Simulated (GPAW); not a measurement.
# Ti3Se (P-6m2) in GPAW: notebook

One crystal, Ti3Se, is run at these levels: PBEsol+D3(BJ), PBEsol+D3(BJ)+ATM, PBEsol+D4; tasks: relaxation of cell and atoms.

All numbers are computed with GPAW 26.7.0; they aren't measurements. Logs are shortened: lines on timing, memory, paths and dates and some standing lists are left out, and cuts for length are marked. The log counts tension as positive stress, the text compression.

**1. The crystal as given**

The structure is hexagonal, space group P-6m2 (No. 187). Conventional cell: a = 3.197 Å, b = 3.197 Å, c = 7.943 Å, α = 90.00°, β = 90.00°, γ = 120.00°. Se (site symmetry -6m2) is surrounded by 6 Ti at 2.58 Å. Ti (site symmetry -6m2) has 12 Ti at 2.85 to 3.20 Å as nearest neighbours. Ti (site symmetry 3m) is surrounded by 3 Se at 2.58 Å and 3 Ti at 2.85 Å.

The cell comes from a database or a generator and needn't be the stable form of this composition.

**2. Relaxation of cell and atoms, PBEsol+D3(BJ)**

run.py

```python
from ase import Atoms
from ase.calculators.mixing import SumCalculator
from ase.filters import FrechetCellFilter
from ase.io import write
from ase.optimize import BFGS
from dftd3.ase import DFTD3
from gpaw import GPAW, PW, setup_paths

setup_paths.insert(0, '.')

atoms = Atoms(['Se', 'Ti', 'Ti', 'Ti'],
              cell=[[3.1974455988, 0.0, 0.0],
                    [-1.5987227994, 2.7690691158, 0.0],
                    [0.0, 0.0, 7.942745]],
              scaled_positions=[[0.0, 0.0, 0.0],
                                [0.6666666667, 0.3333333333, 0.5],
                                [0.3333333333, 0.6666666667, 0.772902],
                                [0.3333333333, 0.6666666667, 0.227098]],
              pbc=True)

calc = GPAW(mode=PW(600),
            xc='PBEsol',
            kpts={'size': (6, 6, 3), 'gamma': True},
            occupations={'name': 'fermi-dirac', 'width': 0.05},
            nbands=39,
            convergence={'density': 1e-05, 'forces': 0.0001},
            maxiter=150,
            txt='gpaw.txt')
atoms.calc = SumCalculator([calc, DFTD3(method='pbesol', damping='d3bj')])
opt = BFGS(FrechetCellFilter(atoms), trajectory='relax.traj', logfile='-')
done = opt.run(fmax=0.02, steps=60)
calc.write('gs.gpw')
write('result.traj', atoms)
print('Converged:', done)
print('Cell:', atoms.cell.cellpar().round(4))
print('Volume:', round(atoms.get_volume(), 4))
print(atoms.get_scaled_positions().round(5))
```

Potentials or basis: PAW data sets generated in the run's folder for this functional, pw.

The run is started by

```sh
> gpaw-setup -f PBEsol Se Ti
> OMP_NUM_THREADS=1 python run.py
```

gpaw.txt:

```text
__  _  _
 | _ |_)|_||  |
 |__||  | ||/\| - 26.7.0

Input parameters:
  mode=PW(ecut=600.0),
  convergence={'density': 1e-05, 'forces': 0.0001},
  kpts=MonkhorstPack(size=(6, 6, 3), gamma=True),
  maxiter=150,
  nbands=39,
  occupations=Occupations(name='fermi-dirac', width=0.05),
  xc=XC(name='PBEsol')

Diagonalizing LCAO Hamiltonian
Converting LCAO to pw mode

         Ti

            Ti

         Ti

       Se

Atoms  # Å, Bohr magnetons
|   | symbol |         x |        y |        z |    initial magnetic moments |
|---|--------|-----------|----------|----------|-----------------------------|
| 0 |     Se |  0.000000 | 0.000000 | 0.000000 | ( 0.0000,  0.0000,  0.0000) |
| 1 |     Ti |  1.598723 | 0.923023 | 3.971373 | ( 0.0000,  0.0000,  0.0000) |
| 2 |     Ti | -0.000000 | 1.846046 | 6.138963 | ( 0.0000,  0.0000,  0.0000) |
| 3 |     Ti | -0.000000 | 1.846046 | 1.803782 | ( 0.0000,  0.0000,  0.0000) |

Unit cell  # Å
| periodic |         x |        y |        z |  lengths |     angles |
|----------|-----------|----------|----------|----------|------------|
|      yes |  3.197446 | 0.000000 | 0.000000 | 3.197446 |  90.000000 |
|      yes | -1.598723 | 2.769069 | 0.000000 | 3.197446 |  90.000000 |
|      yes |  0.000000 | 0.000000 | 7.942745 | 7.942745 | 120.000000 |
[... 191 lines left out ...]
|         11 |       -24.096 |     2.000 |
|         12 |        -6.739 |     2.000 |
|         13 |         2.226 |     2.000 |
|         14 |         3.997 |     2.000 |
|         15 |         6.532 |     2.000 |
|         16 |         7.430 |     2.000 |
[... 8 lines left out ...]
|         25 |        10.161 |     0.000 |
|         26 |        10.161 |     0.000 |
|        ... |               |           |
|         38 |        21.171 |     0.000 |

No gap
No difference between direct/indirect transitions

Stress tensor  # eV/Ang^3
|         x |        y |        z |
|-----------|----------|----------|
|  0.028221 | 0.000000 | 0.000000 |
| -0.000000 | 0.028221 | 0.000000 |
|  0.000000 | 0.000000 | 0.030883 |

Forces  # eV/Ang
|       x |        y |        z |
|---------|----------|----------|
| 0.00000 |  0.00000 |  0.00000 |  # Se   0
| 0.00000 | -0.00000 |  0.00000 |  # Ti   1
| 0.00000 | -0.00000 |  0.09089 |  # Ti   2
| 0.00000 | -0.00000 | -0.09089 |  # Ti   3

Interpolating wave functions to new cell

         Ti

            Ti

         Ti
[... 206 lines left out ...]
|         11 |       -23.934 |     2.000 |
|         12 |        -6.670 |     2.000 |
|         13 |         2.318 |     2.000 |
|         14 |         4.117 |     2.000 |
|         15 |         6.636 |     2.000 |
|         16 |         7.555 |     2.000 |
[... 8 lines left out ...]
|         25 |        10.315 |     0.000 |
|         26 |        10.315 |     0.000 |
|        ... |               |           |
|         38 |        21.351 |     0.000 |

No gap
No difference between direct/indirect transitions

Stress tensor  # eV/Ang^3
|         x |         y |        z |
|-----------|-----------|----------|
|  0.020775 | -0.000000 | 0.000000 |
| -0.000000 |  0.020775 | 0.000000 |
|  0.000000 |  0.000000 | 0.022039 |

Forces  # eV/Ang
|       x |        y |        z |
|---------|----------|----------|
| 0.00000 |  0.00000 |  0.00000 |  # Se   0
| 0.00000 |  0.00000 |  0.00000 |  # Ti   1
| 0.00000 | -0.00000 |  0.04073 |  # Ti   2
| 0.00000 | -0.00000 | -0.04073 |  # Ti   3

Interpolating wave functions to new cell

         Ti

            Ti

         Ti
[... 420 lines left out ...]
SCF iterations
|iter     | |      energy | eigst |  dens |force |
|---------|-|-------------|-------|-------|------|
|iter:   1| |  -27.424489 | -1.30 |       |      |
|iter:   2| |  -27.368595 | -3.31 | -1.82 |      |
|iter:   3| |  -27.364594 | -4.37 | -2.31 |      |
|iter:   4| |  -27.359890c| -3.86 | -2.38 |      |
|iter:   5| |  -27.358873c| -4.29 | -2.60 |      |
|iter:   6| |  -27.358295c| -4.36 | -2.79 |      |
|iter:   7| |  -27.358284c| -5.18 | -3.23 |      |
|iter:   8| |  -27.358276c| -5.85 | -3.51 |      |
|iter:   9| |  -27.358277c| -7.36 | -4.33 |      |
|iter:  10| |  -27.358277c| -7.53c| -4.77 |      |
|iter:  11| |  -27.358277c| -7.97c| -5.53c|      |
|iter:  12| |  -27.358277c| -8.38c| -6.10c|-3.98 |
|iter:  13| |  -27.358277c| -8.79c| -6.49c|-4.91c|

Converged in 13 steps
Energy contributions relative to reference atoms: (reference = -135651.574548)

Energy contributions:
  Kinetic:          39.724518
  Coulomb:         -35.239537
  Zero:             -0.003649
  External:          0.000000
  Xc:              -31.826451
  Entropy:          -0.026316
  Spinorbit:         0.000000
  ----------------------------
  Free energy:     -27.371435
  Extrapolated:    -27.358277

dipole moment: (14.869091, -8.584660, -28.426000)  # |e|*Ang
[... 530 lines left out ...]
No gap
No difference between direct/indirect transitions

Stress tensor  # eV/Ang^3
|         x |         y |         z |
|-----------|-----------|-----------|
| -0.033952 |  0.000000 |  0.000000 |
|  0.000000 | -0.033952 |  0.000000 |
|  0.000000 |  0.000000 | -0.037861 |

Forces  # eV/Ang
|        x |       y |        z |
|----------|---------|----------|
|  0.00000 | 0.00000 |  0.00000 |  # Se   0
|  0.00000 | 0.00000 |  0.00000 |  # Ti   1
| -0.00000 | 0.00000 | -0.00626 |  # Ti   2
| -0.00000 | 0.00000 |  0.00626 |  # Ti   3

Interpolating wave functions to new cell

         Ti

            Ti

         Ti

       Se

Atoms  # Å, Bohr magnetons
|   | symbol |         x |        y |        z |    initial magnetic moments |
|---|--------|-----------|----------|----------|-----------------------------|
| 0 |     Se | -0.000000 | 0.000000 | 0.000000 | ( 0.0000,  0.0000,  0.0000) |
| 1 |     Ti |  1.552045 | 0.896073 | 3.865113 | ( 0.0000,  0.0000,  0.0000) |
| 2 |     Ti | -0.000000 | 1.792147 | 5.957305 | ( 0.0000,  0.0000,  0.0000) |
| 3 |     Ti | -0.000000 | 1.792147 | 1.772921 | ( 0.0000,  0.0000,  0.0000) |
[... 216 lines left out ...]
No gap
No difference between direct/indirect transitions

Stress tensor  # eV/Ang^3
|         x |         y |         z |
|-----------|-----------|-----------|
| -0.035838 |  0.000000 |  0.000000 |
|  0.000000 | -0.035838 |  0.000000 |
|  0.000000 |  0.000000 | -0.039448 |

Forces  # eV/Ang
|        x |       y |        z |
|----------|---------|----------|
| -0.00000 | 0.00000 |  0.00000 |  # Se   0
|  0.00000 | 0.00000 |  0.00000 |  # Ti   1
| -0.00000 | 0.00000 |  0.01305 |  # Ti   2
|  0.00000 | 0.00000 | -0.01305 |  # Ti   3

Interpolating wave functions to new cell

         Ti

            Ti

         Ti

       Se

Atoms  # Å, Bohr magnetons
|   | symbol |         x |        y |        z |    initial magnetic moments |
|---|--------|-----------|----------|----------|-----------------------------|
| 0 |     Se | -0.000000 | 0.000000 | 0.000000 | ( 0.0000,  0.0000,  0.0000) |
| 1 |     Ti |  1.551329 | 0.895660 | 3.864806 | ( 0.0000,  0.0000,  0.0000) |
| 2 |     Ti | -0.000000 | 1.791320 | 5.956796 | ( 0.0000,  0.0000,  0.0000) |
| 3 |     Ti | -0.000000 | 1.791320 | 1.772815 | ( 0.0000,  0.0000,  0.0000) |

Unit cell  # Å
| periodic |         x |         y |        z |  lengths |     angles |
|----------|-----------|-----------|----------|----------|------------|
|      yes |  3.102657 |  0.000000 | 0.000000 | 3.102657 |  90.000000 |
|      yes | -1.551329 |  2.686980 | 0.000000 | 3.102657 |  90.000000 |
|      yes |  0.000000 | -0.000000 | 7.729612 | 7.729612 | 120.000000 |

Number of symmetries: 12
Symmetry operations  # r_c * U_cc + t_c -> r_c
|    | kind |            matrix            |
|----|------|------------------------------|
|  0 |  σ   |  1, 1, 0,  0,-1, 0,  0, 0, 1 |
|  1 |  C2  |  1, 1, 0,  0,-1, 0,  0, 0,-1 |
|  2 |  E   |  1, 0, 0,  0, 1, 0,  0, 0, 1 |
|  3 |  σ   |  1, 0, 0,  0, 1, 0,  0, 0,-1 |
|  4 |  C3  |  0, 1, 0, -1,-1, 0,  0, 0, 1 |
|  5 |  S3  |  0, 1, 0, -1,-1, 0,  0, 0,-1 |
|  6 |  σ   |  0,-1, 0, -1, 0, 0,  0, 0, 1 |
|  7 |  C2  |  0,-1, 0, -1, 0, 0,  0, 0,-1 |
|  8 |  σ   | -1, 0, 0,  1, 1, 0,  0, 0, 1 |
|  9 |  C2  | -1, 0, 0,  1, 1, 0,  0, 0,-1 |
| 10 |  C3  | -1,-1, 0,  1, 0, 0,  0, 0, 1 |
| 11 |  S3  | -1,-1, 0,  1, 0, 0,  0, 0,-1 |
[... 883 lines left out ...]
SCF iterations
|iter     | |      energy | eigst |  dens |force |
|---------|-|-------------|-------|-------|------|
|iter:   1| |  -27.350732 | -2.76 |       |      |
|iter:   2| |  -27.349473 | -4.83 | -2.62 |      |
|iter:   3| |  -27.349335c| -5.85 | -3.04 |      |
|iter:   4| |  -27.349186c| -5.50 | -3.10 |      |
|iter:   5| |  -27.349129c| -5.87 | -3.30 |      |
|iter:   6| |  -27.349086c| -6.06 | -3.49 |      |
|iter:   7| |  -27.349071c| -7.14 | -3.81 |      |
|iter:   8| |  -27.349068c| -7.42c| -4.14 |      |
|iter:   9| |  -27.349070c| -7.86c| -4.67 |      |
|iter:  10| |  -27.349070c| -8.40c| -5.27c|      |
|iter:  11| |  -27.349070c| -9.08c| -5.91c|-3.67 |
|iter:  12| |  -27.349070c| -9.64c| -6.48c|-4.93c|

Converged in 12 steps
Energy contributions relative to reference atoms: (reference = -135651.574548)

Energy contributions:
  Kinetic:          39.880696
  Coulomb:         -35.267150
  Zero:             -0.002436
  External:          0.000000
  Xc:              -31.947090
  Entropy:          -0.026180
  Spinorbit:         0.000000
  ----------------------------
  Free energy:     -27.362160
  Extrapolated:    -27.349070

dipole moment: (14.784032, -8.535551, -28.508653)  # |e|*Ang
[... 278 lines left out ...]
Stress tensor  # eV/Ang^3
|         x |         y |         z |
|-----------|-----------|-----------|
| -0.038183 |  0.000000 |  0.000000 |
|  0.000000 | -0.038183 |  0.000000 |
|  0.000000 |  0.000000 | -0.037800 |

Forces  # eV/Ang
|        x |        y |        z |
|----------|----------|----------|
| -0.00000 | -0.00000 |  0.00000 |  # Se   0
|  0.00000 |  0.00000 |  0.00000 |  # Ti   1
|  0.00000 | -0.00000 | -0.00600 |  # Ti   2
|  0.00000 | -0.00000 |  0.00600 |  # Ti   3

# Writing to gs.gpw (mode='')
```

Wall time 4.4 min (1 thread of Arm Neoverse V2, shared host); peak memory 0.29 GiB.

What came out:

```
Free energy                            : -29.7596 eV
Relaxed volume                         : 16.11 Å³/atom
Relaxed cell                           : a = 3.098 Å, b = 3.098 Å, c = 7.752 Å, α = 90.00°, β = 90.00°, γ = 120.00°
Space group after relaxing (to 0.05 Å) : P-6m2 (No. 187)
Energy gained by relaxing              : 41.7 meV/atom
Ionic steps                            : 12
Pressure after relaxing                : 0.0 GPa
Band gap on the k mesh                 : none (metal or under the smearing width)
Dispersion energy per atom             : -0.599 eV
```

Forces in eV/Å, atoms in the order of the input:
```
Se   0.000  0.000  0.000
Ti   0.000  0.000  0.000
Ti   0.000  0.000 -0.002
Ti   0.000  0.000  0.002
```

Step by step:
```tsv
step	energy change (eV)	largest force (eV/Å)	pressure (GPa)	volume (Å³)
1	0.0000	0.0944	-9.75	70.32
2	-0.0431	0.0442	-8.60	69.52
3	-0.1580	0.3128	0.74	64.35
4	-0.1626	0.2304	-0.14	64.72
5	-0.1655	0.1278	-0.48	64.81
6	-0.1669	0.0025	-0.36	64.65
7	-0.1666	0.0169	-0.10	64.50
8	-0.1667	0.0140	0.03	64.44
9	-0.1664	0.0083	0.13	64.39
10	-0.1663	0.0002	0.20	64.36
11	-0.1664	0.0035	0.15	64.37
12	-0.1667	0.0021	0.05	64.42
```

Final structure:
```xyz
4
Lattice="3.0977 0.0000 0.0000 -1.5488 2.6827 0.0000 0.0000 0.0000 7.7523" Properties=species:S:1:pos:R:3 pbc="T T T"
Se    0.0000    0.0000    0.0000
Ti    1.5488    0.8942    3.8761
Ti    0.0000    1.7884    5.9759
Ti    0.0000    1.7884    1.7764
```

Caveat: the k mesh is coarse (spacing up to 0.38 Å⁻¹), so the values aren't converged; the real-space grid changes only in steps as the cell moves; pairwise dispersion overbinds metals, which lowers pressure and volume.

(Part 1 of 2 ends here.)
